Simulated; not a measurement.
**CH₆OSSi₂: single points with varied inputs**

How do the results and run time of CH₆OSSi₂ respond when the settings are drawn wide?

The runs use an electronic-structure code, Gaussian basis; the settings change from run to run.

### 1 The geometry

The structure was relaxed beforehand with PBE0-D4 in a triple-zeta def2 set.

SMILES `O=C([SiH3])[SiH2]S`, 11 atoms, charge 0, spin multiplicity 1.

Atoms are counted from 1 here; the program's logs count them from 0.

Bond lengths: O1–C2 1.213 Å, C2–Si3 1.940 Å, C2–Si4 1.944 Å, Si3–H6 1.486 Å, Si3–H7 1.484 Å, Si3–H8 1.483 Å, Si4–S5 2.116 Å, Si4–H9 1.488 Å, Si4–H10 1.488 Å, S5–H11 1.356 Å. Angles: O1–C2–Si3 118.6°, O1–C2–Si4 119.6°, Si3–C2–Si4 121.8°, C2–Si3–H6 109.5°, C2–Si3–H7 107.4°, C2–Si3–H8 108.5°, H6–Si3–H7 109.9°, H6–Si3–H8 110.7°, H7–Si3–H8 110.7°, C2–Si4–S5 105.1°, C2–Si4–H9 107.9°, C2–Si4–H10 108.1°, S5–Si4–H9 113.9°, S5–Si4–H10 113.8°, H9–Si4–H10 107.7°, Si4–S5–H11 88.4°.

### 2 PBE-QIDH/cc-pVTZ

File in.yaml:

```yaml
crystal:
  periodic: [false, false, false]
  atoms:
    - {symbol: O, position_ang: [-0.164256, -1.498155, -0.901334]}
    - {symbol: C, position_ang: [0.046433, -0.544104, -0.182339]}
    - {symbol: Si, position_ang: [1.318087, -0.739238, 1.269544]}
    - {symbol: Si, position_ang: [-0.876151, 1.133500, -0.517995]}
    - {symbol: S, position_ang: [-2.052892, 0.780046, -2.240119]}
    - {symbol: H, position_ang: [1.261489, 0.461229, 2.144049]}
    - {symbol: H, position_ang: [2.668144, -0.859484, 0.664118]}
    - {symbol: H, position_ang: [0.974490, -1.962369, 2.034358]}
    - {symbol: H, position_ang: [-1.668053, 1.469926, 0.695457]}
    - {symbol: H, position_ang: [0.148846, 2.196461, -0.698104]}
    - {symbol: H, position_ang: [-1.590738, -0.494813, -2.247033]}
basis:
  gaussian: {orbitals: cc-pVTZ}
hamiltonian: {xc: {name: PBE-QIDH}}
```

On the command line:

```bash
$ dft run in.yaml --threads 4 --pin off --events-out ev --progress --plain --max-ram 10444MiB
```

Output:

```text
Functional definition: PBE-QIDH
  name "PBE-QIDH"
  cite "Brémond, Sancho-García, Pérez-Jiménez & Adamo, J. Chem. Phys. 141, 031101 (2014) doi:10.1063/1.4890314"
  cite "Perdew, Burke & Ernzerhof, Phys. Rev. Lett. 77, 3865 (1996) doi:10.1103/PhysRevLett.77.3865"
  parameter a = 3^(-1/3)
  parameter c = 1/3
  exchange = (1 - a)*pbe_x + a*exact_x
  correlation = (1 - c)*pbe_c + c*(mp2_os + mp2_ss)
1418 factors; integrals over basis functions are off by at most 9.3e-4 eV
mean field evaluation 1: about -29741.6271 eV, gradient 3.4e1 eV
mean field evaluation 2: about -29741.9094 eV, gradient 3.4e1 eV
mean field evaluation 4: about -29744.5136 eV, gradient 4.2e0 eV
mean field evaluation 8: about -29744.5787 eV, gradient 3.4e-1 eV
mean field evaluation 16: about -29744.5795 eV, gradient 3.9e-4 eV
mean field -29744.57947519 eV, -1093.0931341131 hartree, gradient 6.8e-6 eV, S^2 0.000000; 0 other end points of the search recorded, 0 dependent functions left out
17 core orbitals not correlated: weight in the atoms' cores, before any rotation towards them, 1.000 or more for the frozen orbitals, at most 0.000 for the correlated occupied ones
reference -29744.57948981 eV, -1093.0931346506 hartree; 15, 15 occupied and 214, 214 virtual orbitals, 1418 factors
second order -25.20272360 eV of doubles, -0.00000000 eV of singles
Total energy: -29752.98039768 eV, -1093.4018623203 hartree
```

It took 4 s on 4 threads of Intel Xeon Platinum 8488C, shared host; peak memory 0.67 GiB.

### 3 B2PLYP/ANO-RCC-VTZP

Set apart from the defaults: multiplicity 3, a point charge of 1.00 e beside it, high accuracy.

in.yaml: that of step 2 with these lines changed.

```diff
@@ -15,3 +15,6 @@
 basis:
-  gaussian: {orbitals: cc-pVTZ}
-hamiltonian: {xc: {name: PBE-QIDH}}
+  gaussian: {orbitals: ANO-RCC-VTZP, point_charges: [{charge: 1.00, position_ang: [6.383, -0.348, 0.705]}]}
+magnetization: {spin_polarized: true, initial_magnetization: 2}
+hamiltonian: {xc: {name: B2PLYP}}
+accuracy: high
+output: {forces: true}
```

Same command.

Output, shortened:

```text
Functional definition: B2PLYP
  name "B2PLYP"
  cite "Grimme, J. Chem. Phys. 124, 034108 (2006) doi:10.1063/1.2148954"
  cite "Becke, Phys. Rev. A 38, 3098 (1988) doi:10.1103/PhysRevA.38.3098"
  cite "Lee, Yang & Parr, Phys. Rev. B 37, 785 (1988) doi:10.1103/PhysRevB.37.785"
[...]
4681 factors; integrals over basis functions are off by at most 3.7e-9 eV
[...]
mean field -29817.88190080 eV, -1095.7869485680 hartree, gradient 3.8e-8 eV, S^2 2.016557; 1 other end points of the search recorded, 0 dependent functions left out
17 core orbitals not correlated: weight in the atoms' cores, before any rotation towards them, 1.000 or more for the frozen orbitals, at most 0.000 for the correlated occupied ones
reference -29817.88193548 eV, -1095.7869498425 hartree; 16, 14 occupied and 213, 215 virtual orbitals, 4681 factors
second order -26.42568307 eV of doubles, -0.00000000 eV of singles
[...]
Atom 1 at     0.046433    -0.544104    -0.182339 Å, force     0.831629     2.315911     2.218352 eV/Å
Atom 2 at     1.318087    -0.739238     1.269544 Å, force    -1.047348     0.247993    -0.436574 eV/Å
Atom 3 at    -0.876151     1.133500    -0.517995 Å, force     0.371434     0.017633     0.647163 eV/Å
Atom 4 at    -2.052892     0.780046    -2.240119 Å, force     0.045465    -0.339837    -0.155221 eV/Å
Atom 5 at     1.261489     0.461229     2.144049 Å, force     0.033106    -0.118914    -0.242001 eV/Å
Atom 6 at     2.668144    -0.859484     0.664118 Å, force     0.267048    -0.070965     0.105006 eV/Å
Atom 7 at     0.974490    -1.962369     2.034358 Å, force     0.205633     0.093603    -0.121324 eV/Å
Atom 8 at    -1.668053     1.469926     0.695457 Å, force     0.090523    -0.029360    -0.189749 eV/Å
Atom 9 at     0.148846     2.196461    -0.698104 Å, force    -0.122802    -0.103510    -0.013966 eV/Å
Atom 10 at    -1.590738    -0.494813    -2.247033 Å, force    -0.283914     0.315000    -0.200837 eV/Å
Dipole moment:    -0.215291     0.197655     0.217107 e Å
```

Run time: 5 min. Hardware: 4 threads of Intel Xeon Platinum 8488C, shared host; peak memory 3 GiB.

Largest force 3.313 eV/Å, dipole 1.75 D, ⟨S²⟩ 2.017.

### 4 PBE/aug-pcseg-2

Options: a point charge of -1.00 e beside it.

in.yaml: that of step 3 with these lines changed.

```diff
@@ -15,6 +15,3 @@
 basis:
-  gaussian: {orbitals: ANO-RCC-VTZP, point_charges: [{charge: 1.00, position_ang: [6.383, -0.348, 0.705]}]}
-magnetization: {spin_polarized: true, initial_magnetization: 2}
-hamiltonian: {xc: {name: B2PLYP}}
-accuracy: high
-output: {forces: true}
+  gaussian: {orbitals: aug-pcseg-2, point_charges: [{charge: -1.00, position_ang: [5.579, 0.924, 0.032]}]}
+hamiltonian: {xc: {name: PBE}}
```

The command is unchanged.

Output:

```text
Functional definition: PBE
  name "PBE"
  cite "Perdew, Burke & Ernzerhof, Phys. Rev. Lett. 77, 3865 (1996) doi:10.1103/PhysRevLett.77.3865"
  parent pbe
  parameter kappa = 0.804
  parameter beta = 0.06672455060314922
  exchange = pbe_x(kappa = kappa, mu = beta*pi^2/3)
  correlation = pbe_c(beta = beta)
1759 factors; their error is unknown
mean field evaluation 1: about -29752.6967 eV, gradient 5.2e1 eV
mean field evaluation 2: about -29707.4872 eV, gradient 1.4e2 eV
mean field evaluation 4: about -29758.1421 eV, gradient 1.8e1 eV
mean field evaluation 8: about -29758.8278 eV, gradient 1.4e-1 eV
mean field evaluation 16: about -29758.7849 eV, gradient 2.4e-4 eV
mean field -29758.78494247 eV, -1093.6151754068 hartree, gradient 3.7e-5 eV, S^2 0.000000; 0 other end points of the search recorded, 0 dependent functions left out
reference -29758.78502264 eV, -1093.6151783530 hartree; 32, 32 occupied and 348, 348 virtual orbitals, 1759 factors
Total energy: -29758.78502264 eV, -1093.6151783530 hartree
```

Run time: 5.5 s. Hardware: 4 threads of Intel Xeon Platinum 8488C, shared host; peak memory 0.78 GiB.

### 5 r2SCAN50/def2-TZVP

Set apart from the defaults: D3(BJ) dispersion, the search for lower states set to full.

in.yaml: that of step 4 with these lines changed.

```diff
@@ -15,3 +15,5 @@
 basis:
-  gaussian: {orbitals: aug-pcseg-2, point_charges: [{charge: -1.00, position_ang: [5.579, 0.924, 0.032]}]}
-hamiltonian: {xc: {name: PBE}}
+  gaussian: {orbitals: def2-TZVP}
+hamiltonian: {xc: {name: r2SCAN50}, dispersion: d3bj}
+scf: {lower_state_search: full}
+output: {forces: true}
```

Same command.

Output, shortened:

```text
Warning: the engine holds no damping parameters fitted to this dispersion correction and functional, so the run takes those fitted to r2scan50 beside the three-body term, which d3bj leaves out (hamiltonian.dispersion, under Limitations)
Functional definition: r2SCAN50
  name "r2SCAN50"
  cite "Bursch, Neugebauer, Ehlert & Grimme, J. Chem. Phys. 156, 134105 (2022) doi:10.1063/5.0086040"
  cite "Furness, Kaplan, Ning, Perdew & Sun, J. Phys. Chem. Lett. 11, 8208 (2020) doi:10.1021/acs.jpclett.0c02405"
  cite "Furness, Kaplan, Ning, Perdew & Sun, J. Phys. Chem. Lett. 11, 9248 (2020) doi:10.1021/acs.jpclett.0c03077"
  parent r2scan
[...]
1512 factors; their error is unknown
[...]
mean field -29768.85572596 eV, -1093.9852698739 hartree, gradient 4.7e-5 eV, S^2 0.000000; 0 other end points of the search recorded, 0 dependent functions left out
[...]
reference -29768.85573457 eV, -1093.9852701901 hartree; 32, 32 occupied and 177, 177 virtual orbitals, 1512 factors
Total energy: -29768.97289112 eV, -1093.9895756142 hartree
Atom 0 at    -0.164256    -1.498155    -0.901334 Å, force     0.202006     0.885376     0.677312 eV/Å
Atom 1 at     0.046433    -0.544104    -0.182339 Å, force    -0.157168    -0.614283    -0.487366 eV/Å
Atom 2 at     1.318087    -0.739238     1.269544 Å, force     0.029490    -0.077986    -0.026755 eV/Å
Atom 3 at    -0.876151     1.133500    -0.517995 Å, force     0.021143    -0.039213     0.011720 eV/Å
Atom 4 at    -2.052892     0.780046    -2.240119 Å, force     0.250237    -0.294544     0.186880 eV/Å
Atom 5 at     1.261489     0.461229     2.144049 Å, force    -0.010590    -0.174874    -0.147349 eV/Å
Atom 6 at     2.668144    -0.859484     0.664118 Å, force    -0.214213     0.027220     0.093647 eV/Å
Atom 7 at     0.974490    -1.962369     2.034358 Å, force     0.047386     0.199063    -0.119495 eV/Å
Atom 8 at    -1.668053     1.469926     0.695457 Å, force     0.123957    -0.064089    -0.198464 eV/Å
Atom 9 at     0.148846     2.196461    -0.698104 Å, force    -0.160971    -0.178894     0.021656 eV/Å
Atom 10 at    -1.590738    -0.494813    -2.247033 Å, force    -0.131276     0.332224    -0.011786 eV/Å
Dipole moment:     0.247375     0.158546     0.396653 e Å
```

Run time: 5.5 s. Hardware: 4 threads of Intel Xeon Platinum 8488C, shared host; peak memory 0.67 GiB.

Largest force 1.133 eV/Å, dipole 2.37 D.

### 6 rPW86-PBE/6-31++G**

Options: atoms shaken by 0.15 Å.

File in.yaml:

```yaml
crystal:
  periodic: [false, false, false]
  atoms:
    - {symbol: O, position_ang: [-0.130217, -1.674097, -0.934716]}
    - {symbol: C, position_ang: [0.144913, -0.598351, 0.036429]}
    - {symbol: Si, position_ang: [1.293604, -0.875963, 1.258893]}
    - {symbol: Si, position_ang: [-0.688490, 1.019028, -0.663532]}
    - {symbol: S, position_ang: [-2.098371, 0.727796, -2.077431]}
    - {symbol: H, position_ang: [1.192787, 0.404956, 2.144634]}
    - {symbol: H, position_ang: [2.727459, -0.797690, 0.462837]}
    - {symbol: H, position_ang: [1.009824, -1.912354, 1.921755]}
    - {symbol: H, position_ang: [-1.514977, 1.471250, 0.839100]}
    - {symbol: H, position_ang: [0.015376, 2.256137, -0.630047]}
    - {symbol: H, position_ang: [-1.628286, -0.524581, -2.183319]}
basis:
  gaussian: {orbitals: "6-31++G**"}
hamiltonian: {xc: {name: rPW86-PBE}}
output: {forces: true}
```

Launched as before.

Output, shortened:

```text
Functional definition: rPW86-PBE
  name "rPW86-PBE"
  cite "Murray, Lee & Langreth, J. Chem. Theory Comput. 5, 2754 (2009) doi:10.1021/ct900365q"
  cite "Perdew, Burke & Ernzerhof, Phys. Rev. Lett. 77, 3865 (1996) doi:10.1103/PhysRevLett.77.3865"
  parent pbe
[...]
1429 factors; their error is unknown
[...]
mean field -29799.83325051 eV, -1095.1236729036 hartree, gradient 3.4e-5 eV, S^2 0.000000; 0 other end points of the search recorded, 0 dependent functions left out
[...]
reference -29799.83345609 eV, -1095.1236804589 hartree; 32, 32 occupied and 111, 111 virtual orbitals, 1429 factors
Total energy: -29799.83345609 eV, -1095.1236804589 hartree
Atom 0 at    -0.130217    -1.674097    -0.934716 Å, force     1.023904     4.315582     4.566270 eV/Å
Atom 1 at     0.144913    -0.598351     0.036429 Å, force    -4.480088    -2.989728    -9.585999 eV/Å
Atom 2 at     1.293604    -0.875963     1.258893 Å, force     5.668120     5.958845    -0.099433 eV/Å
Atom 3 at    -0.688490     1.019028    -0.663532 Å, force    -0.715642     0.008813     5.140178 eV/Å
Atom 4 at    -2.098371     0.727796    -2.077431 Å, force    -1.361710     0.088113    -1.765085 eV/Å
Atom 5 at     1.192787     0.404956     2.144634 Å, force     0.284817    -0.838739    -0.350205 eV/Å
Atom 6 at     2.727459    -0.797690     0.462837 Å, force    -1.478907    -0.283590     0.993501 eV/Å
Atom 7 at     1.009824    -1.912354     1.921755 Å, force    -1.114273    -5.650123     3.492130 eV/Å
Atom 8 at    -1.514977     1.471250     0.839100 Å, force     0.848849    -0.744503    -1.719342 eV/Å
Atom 9 at     0.015376     2.256137    -0.630047 Å, force     1.181409     0.970943    -0.493632 eV/Å
Atom 10 at    -1.628286    -0.524581    -2.183319 Å, force     0.143520    -0.835612    -0.178382 eV/Å
Dipole moment:     0.352776     0.088172     0.221928 e Å
```

Run time: 3.6 s. Hardware: 4 threads of Intel Xeon Platinum 8488C, shared host; peak memory 0.28 GiB.

Largest force 10.996 eV/Å, dipole 2.05 D.

[end of part 1 of 2]
